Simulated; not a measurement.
**Hg (P6/mmm): relaxations under a series of pressures in Python**

How does Hg (P6/mmm) give way under pressure? The task is relaxations under a series of pressures, for Hg (P6/mmm).

Program: an electronic-structure code, driven from Python. Level of theory: DFT LDA, plane waves, PAW. These are calculated values, not measurements.

## 1. Starting point

It takes space group P6/mmm (No. 191, hexagonal). The conventional cell has a = 5.467 Å, b = 5.467 Å, c = 3.185 Å, α = 90.00°, β = 90.00°, γ = 120.00°. Around Hg (site symmetry -6m2) lie 11 Hg at 3.16 to 3.54 Å. Hg (site symmetry 6/mmm) is surrounded by 14 Hg at 3.19 to 3.54 Å.

No structure file is read: the coordinates are typed or built in the script.

## 2. The code

The input, hg.py:

```python
import dft
import numpy as np
import pandas as pd

def edges_and_angles(cell):
    cell = np.asarray(cell)
    a, b, c = np.linalg.norm(cell, axis=1)
    cosines = cell[1] @ cell[2] / (b * c), cell[0] @ cell[2] / (a * c), cell[0] @ cell[1] / (a * b)
    return (a, b, c, *np.degrees(np.arccos(cosines)))

xtal = (
    dft.Lattice.from_parameters(5.466696, 5.466696, 3.185218, alpha=90.0, beta=90.0, gamma=120.0)
    .atom('Hg', (1 / 3, 2 / 3, 0.5))
    .atom('Hg', (2 / 3, 1 / 3, 0.5))
    .atom('Hg', (0.0, 0.0, 0.0))
)

setup = (
    xtal.calculation()
    .kpoints(6, 6, 9, center='gamma')
    .basis(470)
    .occupations('fermi_dirac', width=0.05)
    .functional(dft.Functional.LDA)
)

rows = []
for pressure in [0, 10, 20, 30, 40]:
    out = setup.relax(cell=True, pressure=pressure, force_tolerance=0.01).run(threads=1)
    cell = out.lattice.cell_ang
    n_atoms = len(out.lattice.sites)
    volume = abs(np.linalg.det(cell)) / n_atoms
    enthalpy = out.report['free_energy_ev'] / n_atoms + pressure * volume / 160.21766
    rows.append((pressure, volume, enthalpy, *edges_and_angles(cell)))
    print(f'{pressure} GPa done: {volume:.4f} A^3/atom')

table = pd.DataFrame(rows, columns=['P_GPa', 'V_A3_atom', 'H_eV_atom', 'a', 'b', 'c', 'alpha', 'beta', 'gamma'])
print(table.round(4).to_string(index=False))
p, v = np.array([row[0] for row in rows], float), np.array([row[1] for row in rows])
print('mean bulk modulus between rows (GPa):', np.round(-np.diff(p) / np.diff(np.log(v)), 1))
```

## 3. The input behind the calls

The engine receives this input (first run):

```yaml
crystal:
  lattice:
    a: 5.466696
    b: 5.466696
    c: 3.185218
    alpha: 90.0
    beta: 90.0
    gamma: 120.0
  atoms:
    - { symbol: Hg, position: [0.3333333333333333, 0.6666666666666666, 0.5] }
    - { symbol: Hg, position: [0.6666666666666666, 0.3333333333333333, 0.5] }
    - { symbol: Hg, position: [0.0, 0.0, 0.0] }
basis:
  ecutwfc: 470.0
kpoints:
  mp_grid:
    grid: [6, 6, 9]
    shift: [0.0, 0.0, 0.0]
hamiltonian:
  xc: lda
scf:
  occupations:
    method: fermi_dirac
    width: 0.05
relax:
  f_tol: 0.01
  cell:
    p_target: 0.0
```

## 4. The run

Command:

```sh
$ python hg.py
```

The log of the run:

```text
0 GPa done: 22.8319 A^3/atom
10 GPa done: 19.8987 A^3/atom
20 GPa done: 18.4932 A^3/atom
30 GPa done: 17.5489 A^3/atom
40 GPa done: 16.8305 A^3/atom
 P_GPa  V_A3_atom   H_eV_atom      a      b      c  alpha  beta  gamma
     0    22.8319 -13522.4105 5.1922 5.1922 2.9338   90.0  90.0  120.0
    10    19.8987 -13521.0915 4.9995 4.9995 2.7578   90.0  90.0  120.0
    20    18.4932 -13519.8971 4.8620 4.8620 2.7100   90.0  90.0  120.0
    30    17.5489 -13518.7740 4.7639 4.7639 2.6786   90.0  90.0  120.0
    40    16.8305 -13517.7021 4.6876 4.6876 2.6533   90.0  90.0  120.0
mean bulk modulus between rows (GPa): [ 72.7 136.5 190.8 239.2]
```

Wall time 3.9 min (1 thread of Arm Neoverse V1, shared host); peak memory 0.49 GiB.

## 5. Run by run

The 5 runs, in the order started:

| run | pressure asked (GPa) | energy from run 1 (meV/atom) | final volume (Å³/atom) | pressure (GPa) | SCF cycles in all | CPU time (s) |
| --- | --- | --- | --- | --- | --- | --- |
| 1 | 0 | 0.00 | 22.83 | -0.01 | 43 | 40 |
| 2 | 10 | 77.04 | 19.90 | 9.97 | 66 | 60 |
| 3 | 20 | 204.89 | 18.49 | 19.98 | 47 | 46 |
| 4 | 30 | 350.56 | 17.55 | 29.97 | 48 | 43 |
| 5 | 40 | 506.48 | 16.83 | 39.98 | 47 | 42 |

Energies are free energies F = E - TS of the smeared occupations. 

## 6. Path of the relaxation of run 1

Relaxation path:

| step | E - E(step 1) (eV/cell) | largest force component (eV/Å) | pressure (GPa) | volume (Å³) |
| --- | --- | --- | --- | --- |
| 1 | 0.0000 | 0.0000 | -4.75 | 82.44 |
| 2 | -0.2314 | 0.0000 | -2.34 | 72.93 |
| 3 | -0.2465 | 0.0000 | 2.45 | 65.52 |
| 4 | -0.2666 | 0.0000 | -0.34 | 69.07 |
| 5 | -0.2675 | 0.0000 | -0.02 | 68.55 |
| 6 | -0.2676 | 0.0000 | 0.04 | 68.45 |
| 7 | -0.2676 | 0.0000 | 0.01 | 68.50 |
| 8 | -0.2665 | 0.0000 | -0.01 | 68.50 |

Step 1 is the start. Step 8 repeats the geometry before it on a plane-wave basis chosen anew for that cell, so its energy need not be comparable with the rows above.

«Before» is this run's own start.

|  | before | after | change |
| --- | --- | --- | --- |
| a (Å) | 5.467 | 5.192 | -5.0 % |
| b (Å) | 5.467 | 5.192 | -5.0 % |
| c (Å) | 3.185 | 2.934 | -7.9 % |
| volume (Å³/atom) | 27.48 | 22.83 | -16.9 % |
| shortest distance (Å) | 3.156 | 2.934 | -7.0 % |
| space group (0.01 Å) | P6/mmm | P6/mmm | same |

Forces and stress were held to the start's 24 operations: a distortion of lower symmetry was not tested.

## 7. How the relaxation of run 5 went

Relaxation path:

```csv
step,E - E(step 1) (eV/cell),largest force component (eV/Å),pressure (GPa),volume (Å³)
1,0.0000,0.0000,-4.75,82.44
2,-0.2518,0.0000,-1.45,71.08
3,-0.0952,0.0000,8.28,60.90
4,0.9145,0.0000,32.26,52.04
5,1.4769,0.0000,44.69,49.63
6,1.2136,0.0000,39.41,50.65
7,1.2526,0.0000,40.05,50.48
8,1.2503,0.0000,40.00,50.49
9,1.2530,0.0000,39.98,50.49
```

Step 1 is the start. Step 9 repeats the geometry before it on a plane-wave basis chosen anew for that cell, so its energy need not be comparable with the rows above.

«Before» is this run's own start.

|  | before | after | change |
| --- | --- | --- | --- |
| a (Å) | 5.467 | 4.688 | -14.3 % |
| b (Å) | 5.467 | 4.688 | -14.3 % |
| c (Å) | 3.185 | 2.653 | -16.7 % |
| volume (Å³/atom) | 27.48 | 16.83 | -38.8 % |
| shortest distance (Å) | 3.156 | 2.653 | -15.9 % |
| space group (0.01 Å) | P6/mmm | P6/mmm | same |

The run keeps the 24 symmetry operations of the start, so it could not have lowered the symmetry.

Under a set pressure the enthalpy E + pV is minimised, so E itself may rise.

## 8. What came out

```
                                   quantity              value
bulk modulus between neighbouring pressures  72.7 to 239.2 GPa
                              runs compared                  5
                            range of energy    506.48 meV/atom
```

The crystal stiffens as it is compressed. The volume falls from 22.83 Å³ an atom at 0 GPa to 16.83 at 40 GPa, by 26.3 %. Between 0 and 10 GPa, -V dP/dV is about 73 GPa, a mean over that step. In run 1, over 6 moves the cell shrank by 16.9 % in volume, and the space group stayed P6/mmm. In run 5, over 7 moves the cell shrank by 38.8 % in volume under the 40 GPa asked, and the space group stayed P6/mmm. At a fixed pressure a relaxation lowers the enthalpy F + PV, while F alone can rise. The mesh is modest for a metal, so energies can be off by several to tens of meV an atom and pressures by half a GPa or more; differences at equal mesh fare better. Spin-orbit coupling, which matters for elements this heavy, is left out. This isn't the structure that Hg takes at ambient conditions. Symmetry holds the cell in this phase, so another phase that may be stable under pressure is not reached. 
